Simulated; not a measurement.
# C₄H₃F₃: Born-Oppenheimer dynamics

What does C₄H₃F₃ do in its first 30 fs with a Langevin thermostat, with the temperature set to 300 K?

Computed with an electronic-structure code, Gaussian basis. Level: BLYP/6-31G*.

## 1. The geometry

An earlier PBE0-D4 in a triple-zeta def2 set relaxation fixed the geometry.

10 atoms, charge 0, spin multiplicity 1.

Atoms are counted from 1 here; the program's logs count them from 0.

Bond lengths: F1–C2 1.338 Å, C2–C3 1.327 Å, C2–H8 1.082 Å, C3–C4 1.442 Å, C3–H9 1.083 Å, C4–C5 1.325 Å, C4–H10 1.081 Å, C5–F6 1.314 Å, C5–F7 1.311 Å. Angles: F1–C2–C3 122.0°, F1–C2–H8 112.7°, C3–C2–H8 125.3°, C2–C3–C4 124.3°, C2–C3–H9 116.6°, C4–C3–H9 119.1°, C3–C4–C5 123.1°, C3–C4–H10 120.0°, C5–C4–H10 116.8°, C4–C5–F6 125.2°, C4–C5–F7 124.7°, F6–C5–F7 110.1°.

## 2. The run

in.yaml

```yaml
crystal:
  periodic: [false, false, false]
  atoms:
    - {symbol: F, position_ang: [1.078872, -2.271456, 0.199065]}
    - {symbol: C, position_ang: [0.294341, -1.541180, 0.999210]}
    - {symbol: C, position_ang: [-0.146586, -0.340490, 0.645860]}
    - {symbol: C, position_ang: [0.160478, 0.300687, -0.608878]}
    - {symbol: C, position_ang: [-0.292731, 1.500872, -0.938900]}
    - {symbol: F, position_ang: [-1.064552, 2.251630, -0.186407]}
    - {symbol: F, position_ang: [-0.033142, 2.111875, -2.069759]}
    - {symbol: H, position_ang: [0.074694, -2.037577, 1.935484]}
    - {symbol: H, position_ang: [-0.776583, 0.174755, 1.360386]}
    - {symbol: H, position_ang: [0.788407, -0.200018, -1.333062]}
basis:
  gaussian: {orbitals: "6-31G*"}
hamiltonian: {xc: {name: BLYP}}
md: {timestep: 1 fs, n_steps: 30, ensemble: nvt_langevin, temperature: 300, initial_velocities: maxwell_boltzmann, friction: 0.01, seed: 682}
```

Launch:

```bash
$ dft run in.yaml --threads 4 --pin off --events-out ev --progress --plain --max-ram 10444MiB
```

Standard output:

```text
Functional definition: BLYP
  name "BLYP"
  cite "Becke, Phys. Rev. A 38, 3098 (1988) doi:10.1103/PhysRevA.38.3098"
  cite "Lee, Yang & Parr, Phys. Rev. B 37, 785 (1988) doi:10.1103/PhysRevB.37.785"
  parameter beta = 0.0042
  parameter a = 0.04918
  parameter b = 0.132
  parameter c = 0.2533
  parameter d = 0.349
  exchange = b88_x(beta = beta)
  correlation = lyp_c(a = a, b = b, c = c, d = d)
1164 factors; their error is unknown
mean field evaluation 1: about -12334.9528 eV, gradient 6.0e1 eV
mean field evaluation 2: about -12318.4364 eV, gradient 9.6e1 eV
mean field evaluation 4: about -12343.2159 eV, gradient 4.9e0 eV
mean field evaluation 8: about -12343.2572 eV, gradient 4.9e-2 eV
mean field evaluation 16: about -12343.1460 eV, gradient 3.5e-4 eV
mean field -12343.14600850 eV, -453.6022493276 hartree, gradient 6.7e-5 eV, S^2 0.000000; 0 other end points of the search recorded, 0 dependent functions left out
the calculation of the forces begins
reference -12343.14623685 eV, -453.6022577191 hartree; 27, 27 occupied and 84, 84 virtual orbitals, 1164 factors
md step     0: t =     0.00 fs  T =   270.0 K  F+E_penalty+E_count = -12343.14600850 eV  E_kin = 0.349002 eV  (31 SCF iters)
these checks for a lower state are left out or cut short: starts, cluster_reference, orbital_swaps, neighbouring_geometries, increment
1164 factors; their error is unknown
mean field -12343.12676275 eV, -453.6015420593 hartree, gradient 1.2e-5 eV, S^2 0.000000; 0 other end points of the search recorded, 0 dependent functions left out
the calculation of the forces begins
reference -12343.12699075 eV, -453.6015504379 hartree; 27, 27 occupied and 84, 84 virtual orbitals, 1164 factors
md step     1: t =     1.00 fs  T =   247.0 K  F+E_penalty+E_count = -12343.12676275 eV  E_kin = 0.319310 eV  (33 SCF iters)
these checks for a lower state are left out or cut short: starts, cluster_reference, orbital_swaps, neighbouring_geometries, increment
1164 factors; their error is unknown
mean field evaluation 32: about -12343.1014 eV, gradient 1.2e-5 eV
mean field -12343.10135034 eV, -453.6006081703 hartree, gradient 1.2e-5 eV, S^2 0.000000; 0 other end points of the search recorded, 0 dependent functions left out
the calculation of the forces begins
reference -12343.10157831 eV, -453.6006165480 hartree; 27, 27 occupied and 84, 84 virtual orbitals, 1164 factors
md step     2: t =     2.00 fs  T =   231.1 K  F+E_penalty+E_count = -12343.10135034 eV  E_kin = 0.298687 eV  (33 SCF iters)
[... from here on, the SCF cycles and remarks between the steps are left out ...]
md step     3: t =     3.00 fs  T =   207.6 K  F+E_penalty+E_count = -12343.08423471 eV  E_kin = 0.268366 eV  (33 SCF iters)
md step     4: t =     4.00 fs  T =   199.1 K  F+E_penalty+E_count = -12343.08021873 eV  E_kin = 0.257398 eV  (34 SCF iters)
md step     5: t =     5.00 fs  T =   205.8 K  F+E_penalty+E_count = -12343.08519668 eV  E_kin = 0.266057 eV  (33 SCF iters)
md step     6: t =     6.00 fs  T =   221.8 K  F+E_penalty+E_count = -12343.09329284 eV  E_kin = 0.286670 eV  (33 SCF iters)
md step     7: t =     7.00 fs  T =   248.3 K  F+E_penalty+E_count = -12343.10361006 eV  E_kin = 0.320965 eV  (34 SCF iters)
md step     8: t =     8.00 fs  T =   254.4 K  F+E_penalty+E_count = -12343.11007084 eV  E_kin = 0.328888 eV  (34 SCF iters)
md step     9: t =     9.00 fs  T =   256.9 K  F+E_penalty+E_count = -12343.10662669 eV  E_kin = 0.332020 eV  (33 SCF iters)
md step    10: t =    10.00 fs  T =   243.3 K  F+E_penalty+E_count = -12343.09045055 eV  E_kin = 0.314500 eV  (34 SCF iters)
md step    11: t =    11.00 fs  T =   224.2 K  F+E_penalty+E_count = -12343.06352605 eV  E_kin = 0.289826 eV  (34 SCF iters)
md step    12: t =    12.00 fs  T =   185.3 K  F+E_penalty+E_count = -12343.03166142 eV  E_kin = 0.239515 eV  (34 SCF iters)
md step    13: t =    13.00 fs  T =   156.5 K  F+E_penalty+E_count = -12343.00728665 eV  E_kin = 0.202308 eV  (34 SCF iters)
md step    14: t =    14.00 fs  T =   151.6 K  F+E_penalty+E_count = -12342.99878857 eV  E_kin = 0.196012 eV  (34 SCF iters)
md step    15: t =    15.00 fs  T =   173.2 K  F+E_penalty+E_count = -12343.00910391 eV  E_kin = 0.223863 eV  (34 SCF iters)
md step    16: t =    16.00 fs  T =   174.1 K  F+E_penalty+E_count = -12343.03122112 eV  E_kin = 0.225028 eV  (34 SCF iters)
md step    17: t =    17.00 fs  T =   193.7 K  F+E_penalty+E_count = -12343.05696688 eV  E_kin = 0.250423 eV  (34 SCF iters)
md step    18: t =    18.00 fs  T =   192.9 K  F+E_penalty+E_count = -12343.07988242 eV  E_kin = 0.249394 eV  (54 SCF iters)
md step    19: t =    19.00 fs  T =   208.9 K  F+E_penalty+E_count = -12343.09319022 eV  E_kin = 0.270021 eV  (34 SCF iters)
md step    20: t =    20.00 fs  T =   215.7 K  F+E_penalty+E_count = -12343.09957862 eV  E_kin = 0.278790 eV  (32 SCF iters)
md step    21: t =    21.00 fs  T =   196.2 K  F+E_penalty+E_count = -12343.09918310 eV  E_kin = 0.253586 eV  (33 SCF iters)
md step    22: t =    22.00 fs  T =   187.2 K  F+E_penalty+E_count = -12343.09296773 eV  E_kin = 0.241996 eV  (34 SCF iters)
md step    23: t =    23.00 fs  T =   179.5 K  F+E_penalty+E_count = -12343.08633998 eV  E_kin = 0.231988 eV  (34 SCF iters)
md step    24: t =    24.00 fs  T =   184.2 K  F+E_penalty+E_count = -12343.08455159 eV  E_kin = 0.238075 eV  (33 SCF iters)
md step    25: t =    25.00 fs  T =   198.9 K  F+E_penalty+E_count = -12343.08863312 eV  E_kin = 0.257062 eV  (34 SCF iters)
md step    26: t =    26.00 fs  T =   233.6 K  F+E_penalty+E_count = -12343.09909797 eV  E_kin = 0.301972 eV  (34 SCF iters)
md step    27: t =    27.00 fs  T =   217.9 K  F+E_penalty+E_count = -12343.11172589 eV  E_kin = 0.281667 eV  (33 SCF iters)
md step    28: t =    28.00 fs  T =   217.1 K  F+E_penalty+E_count = -12343.11937631 eV  E_kin = 0.280617 eV  (34 SCF iters)
md step    29: t =    29.00 fs  T =   199.6 K  F+E_penalty+E_count = -12343.11708225 eV  E_kin = 0.257944 eV  (33 SCF iters)
these checks for a lower state are left out or cut short: starts, cluster_reference, orbital_swaps, neighbouring_geometries, increment
1164 factors; their error is unknown
mean field evaluation 256: about -12343.1081 eV, gradient 1.3e-5 eV
mean field -12343.10808989 eV, -453.6008558442 hartree, gradient 1.3e-5 eV, S^2 0.000000; 0 other end points of the search recorded, 0 dependent functions left out
the calculation of the forces begins
reference -12343.10832167 eV, -453.6008643620 hartree; 27, 27 occupied and 84, 84 virtual orbitals, 1164 factors
1164 factors; their error is unknown
mean field -12343.10808989 eV, -453.6008558442 hartree, gradient 1.3e-5 eV, S^2 0.000000; 1 other end points of the search recorded, 0 dependent functions left out
the calculation of the forces begins
reference -12343.10832167 eV, -453.6008643620 hartree; 27, 27 occupied and 84, 84 virtual orbitals, 1164 factors
md step    30: t =    30.00 fs  T =   183.3 K  F+E_penalty+E_count = -12343.10808989 eV  E_kin = 0.236965 eV  (55 SCF iters)
Total energy: -12343.10832167 eV, -453.6008643620 hartree
Atom 0 at     1.178663    -2.258052     0.255479 Å, force     0.282596    -0.094869    -0.298006 eV/Å
Atom 1 at     0.258727    -1.583684     0.980460 Å, force    -0.504954     0.474639    -0.236782 eV/Å
Atom 2 at    -0.314738    -0.425553     0.586045 Å, force     0.172103     0.072616     0.184357 eV/Å
Atom 3 at     0.018627     0.266016    -0.649034 Å, force     0.067269    -0.876993    -0.280461 eV/Å
Atom 4 at    -0.304751     1.534676    -0.949611 Å, force     0.279247    -1.438749     0.459044 eV/Å
Atom 5 at    -0.990988     2.276993    -0.092676 Å, force    -0.382485     1.068969     0.168438 eV/Å
Atom 6 at     0.030990     2.145328    -2.073963 Å, force    -0.106846     0.605789    -0.434615 eV/Å
Atom 7 at    -0.016074    -2.091582     1.885618 Å, force    -0.051639    -0.408977     0.591807 eV/Å
Atom 8 at    -1.034287    -0.006161     1.292738 Å, force    -0.008523     0.148466    -0.031044 eV/Å
Atom 9 at     0.500970    -0.375185    -1.392864 Å, force     0.253233     0.449109    -0.122738 eV/Å
Dipole moment:    -0.122593    -0.038684     0.137235 e Å
```

Run time: 35 s. Hardware: 4 threads of Arm Neoverse V1, shared host.

## 3. Frames and traces

One row in 2; energies are counted from the first frame:

```
time (fs)  T (K)  potential (meV)  C4–C5 (Å)
      0.0    270              0.0      1.325
      2.0    231             44.7      1.308
      4.0    199             65.8      1.305
      6.0    222             52.7      1.317
      8.0    254             35.9      1.344
     10.0    243             55.6      1.369
     12.0    185            114.3      1.389
     14.0    152            147.2      1.397
     16.0    174            114.8      1.389
     18.0    193             66.1      1.370
     20.0    216             46.4      1.349
     22.0    187             53.0      1.331
     24.0    184             61.5      1.321
     26.0    234             46.9      1.322
     28.0    217             26.6      1.332
     30.0    183             37.9      1.343
```

Positions (Å) and forces (eV/Å) at 30.0 fs:

```xyz
10

F     1.179   -2.258    0.255    0.283   -0.095   -0.298
C     0.259   -1.584    0.980   -0.505    0.475   -0.237
C    -0.315   -0.426    0.586    0.172    0.073    0.184
C     0.019    0.266   -0.649    0.067   -0.877   -0.280
C    -0.305    1.535   -0.950    0.279   -1.439    0.459
F    -0.991    2.277   -0.093   -0.382    1.069    0.168
F     0.031    2.145   -2.074   -0.107    0.606   -0.435
H    -0.016   -2.092    1.886   -0.052   -0.409    0.592
H    -1.034   -0.006    1.293   -0.009    0.148   -0.031
H     0.501   -0.375   -1.393    0.253    0.449   -0.123
```

## 4. Outcome

| quantity | value |
| --- | --- |
| length | 30 steps of 1.0 fs |
| temperature, first and last frame | 270, 183 K |
| temperature, second half | mean 197 K, from 173 to 234 K |
| swing of the potential | 147 meV |
| range of C4–C5 | 1.304 to 1.397 Å |

From 270 K at the start the temperature swings between 152 and 270 K: with 10 atoms it has no steady value yet; starting near a minimum, about half of the kinetic energy flows into the potential. C4–C5 swings most, by 0.09 Å; no bond breaks. A run of 30 fs gives no averages.
